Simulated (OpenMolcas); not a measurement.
# At²⁺: RASSCF and RASPT2 terms and fine-structure levels, part 2 of 3

Aim: the low terms and levels of At²⁺, with their order and spacing, then second-order correlation under several settings.

OpenMolcas 26.06; ANO-RCC, DKH2, active space 5 electrons in 9 orbitals (RAS2 6s 6p; RAS3 6d, at most 2 electrons), orbitals: per spin and parity.

## 9. CASPT2: IPEA 0.25, imaginary shift 0.1 (closed shells correlated: 5d)

The input, a.inp:

```
>>> COPY JOB001 $Project.JobIph
&CASPT2
Multistate=1 1
Frozen=15 19
IPEA=0.25
Imaginary=0.1
MaxIter=60
WThr=0.0 0.3 0.05
PrWF=0.5
NoMix
>>> COPY JOB002 $Project.JobIph
&CASPT2
Multistate=8 1 2 3 4 5 6 7 8
Frozen=15 19
IPEA=0.25
Imaginary=0.1
MaxIter=60
WThr=0.0 0.3 0.05
PrWF=0.5
NoMix
>>> COPY JOB003 $Project.JobIph
&CASPT2
Multistate=3 1 2 3
Frozen=15 19
IPEA=0.25
Imaginary=0.1
MaxIter=60
WThr=0.0 0.3 0.05
PrWF=0.5
NoMix
>>> COPY JOB004 $Project.JobIph
&CASPT2
Multistate=8 1 2 3 4 5 6 7 8
Frozen=15 19
IPEA=0.25
Imaginary=0.1
MaxIter=60
WThr=0.0 0.3 0.05
PrWF=0.5
NoMix
```

On the command line:

```bash
$ OMP_NUM_THREADS=1 MOLCAS_MEM=1689 MOLCAS_PROJECT=a pymolcas a.inp > a.log
```

The log of the run:

```text
Orbital specifications:
      -----------------------

      Symmetry species                           1   2
                                                ag  au
      Frozen orbitals                           15  19
      Inactive orbitals                          5   0
      Active orbitals                            6   3
      Secondary orbitals                        66  50
      Deleted orbitals                           0   0
      Number of basis functions                 92  72
Type of calculation                        SS-CASPT2
      Fock operator                              state-specific
      IPEA shift                                 0.25
      Real shift                                 0.00
      Imaginary shift                            0.10
      The input orbitals will be transformed to quasi-canonical
Reference energy:      -22844.5337532845
      E2 (Non-variational):      -0.4964219434
      Shift correction:          -0.0001437769
      E2 (Variational):          -0.4965657202
      Total energy:          -22845.0303190047
      Residual norm:              0.0000002699
      Reference weight:           0.93110
      Contributions to the CASPT2 correlation energy
      Active & Virtual Only:         -0.0261116600
      One Inactive Excited:          -0.1613528605
      Two Inactive Excited:          -0.3089574229
::    CASPT2 Root  1     Total energy: -22845.03031900
Orbital specifications:
      -----------------------

      Symmetry species                           1   2
                                                ag  au
      Frozen orbitals                           15  19
      Inactive orbitals                          5   0
      Active orbitals                            6   3
      Secondary orbitals                        66  50
      Deleted orbitals                           0   0
      Number of basis functions                 92  72
Type of calculation                        MS-CASPT2
      Fock operator                              state-specific
      IPEA shift                                 0.25
      Real shift                                 0.00
      Imaginary shift                            0.10
      The input orbitals will be transformed to quasi-canonical
Reference energy:      -22844.4611020941
      E2 (Non-variational):      -0.5123557296
      Shift correction:          -0.0002644553
      E2 (Variational):          -0.5126201849
      Total energy:          -22844.9737222790
      Residual norm:              0.0000002514
      Reference weight:           0.92061
      Contributions to the CASPT2 correlation energy
      Active & Virtual Only:         -0.0408397150
      One Inactive Excited:          -0.1625055989
      Two Inactive Excited:          -0.3090104157
Reference energy:      -22844.4611020941
      E2 (Non-variational):      -0.5123699635
      Shift correction:          -0.0002653773
      E2 (Variational):          -0.5126353408
      Total energy:          -22844.9737374349
      Residual norm:              0.0000002539
      Reference weight:           0.92056
      Contributions to the CASPT2 correlation energy
      Active & Virtual Only:         -0.0408717019
      One Inactive Excited:          -0.1624879104
      Two Inactive Excited:          -0.3090103513
::    CASPT2 Root  1     Total energy: -22844.97372228
::    CASPT2 Root  2     Total energy: -22844.97373743
::    CASPT2 Root  3     Total energy: -22844.97373751
::    CASPT2 Root  4     Total energy: -22844.97373779
::    CASPT2 Root  5     Total energy: -22844.97371214
::    CASPT2 Root  6     Total energy: -22844.92916493
::    CASPT2 Root  7     Total energy: -22844.92916490
::    CASPT2 Root  8     Total energy: -22844.92916621
::    MS-CASPT2 Root  1     Total energy: -22844.97379885
::    MS-CASPT2 Root  2     Total energy: -22844.97376970
::    MS-CASPT2 Root  3     Total energy: -22844.97373788
::    MS-CASPT2 Root  4     Total energy: -22844.97370069
::    MS-CASPT2 Root  5     Total energy: -22844.97364003
::    MS-CASPT2 Root  6     Total energy: -22844.92916621
::    MS-CASPT2 Root  7     Total energy: -22844.92916493
::    MS-CASPT2 Root  8     Total energy: -22844.92916490
Orbital specifications:
      -----------------------

      Symmetry species                           1   2
                                                ag  au
      Frozen orbitals                           15  19
      Inactive orbitals                          5   0
      Active orbitals                            6   3
      Secondary orbitals                        66  50
      Deleted orbitals                           0   0
      Number of basis functions                 92  72
Type of calculation                        MS-CASPT2
      Fock operator                              state-specific
      IPEA shift                                 0.25
      Real shift                                 0.00
      Imaginary shift                            0.10
      The input orbitals will be transformed to quasi-canonical
Reference energy:      -22844.0698439744
      E2 (Non-variational):      -0.4855893417
      Shift correction:          -0.0003007980
      E2 (Variational):          -0.4858901398
      Total energy:          -22844.5557341142
      Residual norm:              0.0000001295
      Reference weight:           0.92660
      Contributions to the CASPT2 correlation energy
      Active & Virtual Only:         -0.0320085385
      One Inactive Excited:          -0.1443094481
      Two Inactive Excited:          -0.3092713551
Reference energy:      -22844.0698439727
      E2 (Non-variational):      -0.4855853747
      Shift correction:          -0.0003006345
      E2 (Variational):          -0.4858860092
      Total energy:          -22844.5557299819
      Residual norm:              0.0000001294
      Reference weight:           0.92661
      Contributions to the CASPT2 correlation energy
      Active & Virtual Only:         -0.0320046206
      One Inactive Excited:          -0.1443093988
      Two Inactive Excited:          -0.3092713552
::    CASPT2 Root  1     Total energy: -22844.55573411
::    CASPT2 Root  2     Total energy: -22844.55572998
::    CASPT2 Root  3     Total energy: -22844.55573182
::    MS-CASPT2 Root  1     Total energy: -22844.55573411
::    MS-CASPT2 Root  2     Total energy: -22844.55573182
::    MS-CASPT2 Root  3     Total energy: -22844.55572998
Orbital specifications:
      -----------------------

      Symmetry species                           1   2
                                                ag  au
      Frozen orbitals                           15  19
      Inactive orbitals                          5   0
      Active orbitals                            6   3
      Secondary orbitals                        66  50
      Deleted orbitals                           0   0
      Number of basis functions                 92  72
Type of calculation                        MS-CASPT2
      Fock operator                              state-specific
      IPEA shift                                 0.25
      Real shift                                 0.00
      Imaginary shift                            0.10
      The input orbitals will be transformed to quasi-canonical
Reference energy:      -22844.0110548094
      E2 (Non-variational):      -0.5125448900
      Shift correction:          -0.0000217201
      E2 (Variational):          -0.5125666101
      Total energy:          -22844.5236214196
      Residual norm:              0.0000001549
      Reference weight:           0.90615
      Contributions to the CASPT2 correlation energy
      Active & Virtual Only:         -0.0463343084
      One Inactive Excited:          -0.1571772892
      Two Inactive Excited:          -0.3090332924
Reference energy:      -22844.0110548094
      E2 (Non-variational):      -0.5125560273
      Shift correction:          -0.0000280773
      E2 (Variational):          -0.5125841046
      Total energy:          -22844.5236389140
      Residual norm:              0.0000001548
      Reference weight:           0.90611
      Contributions to the CASPT2 correlation energy
      Active & Virtual Only:         -0.0463456568
      One Inactive Excited:          -0.1571770781
      Two Inactive Excited:          -0.3090332924
::    CASPT2 Root  1     Total energy: -22844.52362142
::    CASPT2 Root  2     Total energy: -22844.52363891
::    CASPT2 Root  3     Total energy: -22844.52364102
::    CASPT2 Root  4     Total energy: -22844.50490621
::    CASPT2 Root  5     Total energy: -22844.50490643
::    CASPT2 Root  6     Total energy: -22844.50490622
::    CASPT2 Root  7     Total energy: -22844.50490670
::    CASPT2 Root  8     Total energy: -22844.50449201
::    MS-CASPT2 Root  1     Total energy: -22844.52364102
::    MS-CASPT2 Root  2     Total energy: -22844.52363891
::    MS-CASPT2 Root  3     Total energy: -22844.52362142
::    MS-CASPT2 Root  4     Total energy: -22844.50491256
::    MS-CASPT2 Root  5     Total energy: -22844.50490626
::    MS-CASPT2 Root  6     Total energy: -22844.50490624
::    MS-CASPT2 Root  7     Total energy: -22844.50490062
::    MS-CASPT2 Root  8     Total energy: -22844.50449189
```

Time for this run: 1.7 min (1 thread, shared host).

SS-RASPT2: lowest energy less the reference's lowest, -0.4966 hartree; reference weights 0.906 to 0.931. These are the single-state energies of the run (the lines without MS-).

Spin-free terms, from the roots grouped by L:

```
configuration  term  E (cm-1)  spread (cm-1)
      6s2 6p3   4S*       0.0              0
      6s2 6p3   2D*     12420              6
      6s2 6p3   2P*     22200              0
```

Fine-structure levels, from the RASSI matrix with the averaged CASPT2 term energies on its diagonal:

| Configuration | Term | J | E (cm-1) | g | Leading % | Second |
| --- | --- | --- | --- | --- | --- | --- |
| 6s2 6p3 | 4S* | 3/2 | 0.0 | 1.583 | 51 | 32 2P* |
| 6s2 6p3 | 2D* | 3/2 | 19840 | 1.291 | 56 | 38 4S* |
| 6s2 6p3 | 2D* | 5/2 | 25820 | 1.200 | 100 |  |
| 6s2 6p3 | 2P* | 1/2 | 35680 | 0.666 | 100 |  |
| 6s2 6p3 | 2P* | 3/2 | 54920 | 1.261 | 63 | 27 2D* |

The strongest lines between these levels (SS-RASPT2 energies, vacuum wavelengths; moments from the reference wave functions; branching within the model space):

```
          upper            lower  type  λ (nm)   A (s-1)  branching %
6s2 6p3 2P* 3/2  6s2 6p3 4S* 3/2    M1   182.1  2.69e+01          3.6
6s2 6p3 2P* 3/2  6s2 6p3 4S* 3/2    E2   182.1  7.35e-01          0.1
6s2 6p3 2P* 1/2  6s2 6p3 4S* 3/2    M1   280.3  2.60e+02         87.6
6s2 6p3 2P* 1/2  6s2 6p3 4S* 3/2    E2   280.3  3.11e+01         10.4
6s2 6p3 2P* 3/2  6s2 6p3 2D* 3/2    M1   285.1  5.08e+02         67.9
6s2 6p3 2P* 3/2  6s2 6p3 2D* 3/2    E2   285.1  1.76e+01          2.3
6s2 6p3 2P* 3/2  6s2 6p3 2D* 5/2    M1   343.6  1.07e+02         14.3
6s2 6p3 2P* 3/2  6s2 6p3 2D* 5/2    E2   343.6  4.62e+01          6.2
6s2 6p3 2D* 5/2  6s2 6p3 4S* 3/2    M1   387.3  3.21e+01         76.5
6s2 6p3 2D* 5/2  6s2 6p3 4S* 3/2    E2   387.3  8.54e+00         20.4
6s2 6p3 2D* 3/2  6s2 6p3 4S* 3/2    M1   504.1  1.69e+02         99.3
6s2 6p3 2D* 3/2  6s2 6p3 4S* 3/2    E2   504.1  1.25e+00          0.7
6s2 6p3 2P* 3/2  6s2 6p3 2P* 1/2    M1   519.8  4.04e+01          5.4
6s2 6p3 2P* 3/2  6s2 6p3 2P* 1/2    E2   519.8  1.03e+00          0.1
6s2 6p3 2P* 1/2  6s2 6p3 2D* 3/2    M1   631.3  3.97e+00          1.3
6s2 6p3 2P* 1/2  6s2 6p3 2D* 3/2    E2   631.3  1.70e+00          0.6
6s2 6p3 2P* 1/2  6s2 6p3 2D* 5/2    E2    1014  1.88e-01          0.1
6s2 6p3 2D* 5/2  6s2 6p3 2D* 3/2    M1    1673  1.30e+00          3.1
6s2 6p3 2D* 5/2  6s2 6p3 2D* 3/2    E2    1673  9.84e-04          0.0
```

(Part 2 of 3 ends here.)

Time and hardware: 3 timed runs behind this took 39 to 66 s of wall time each, on one thread of AMD EPYC 9R45 (Zen 5). Launch command: `OMP_NUM_THREADS=1 MOLCAS_MEM=2252 MOLCAS_PROJECT=a pymolcas a.inp > a.log`. The machines were shared with other jobs, which can slow a run.
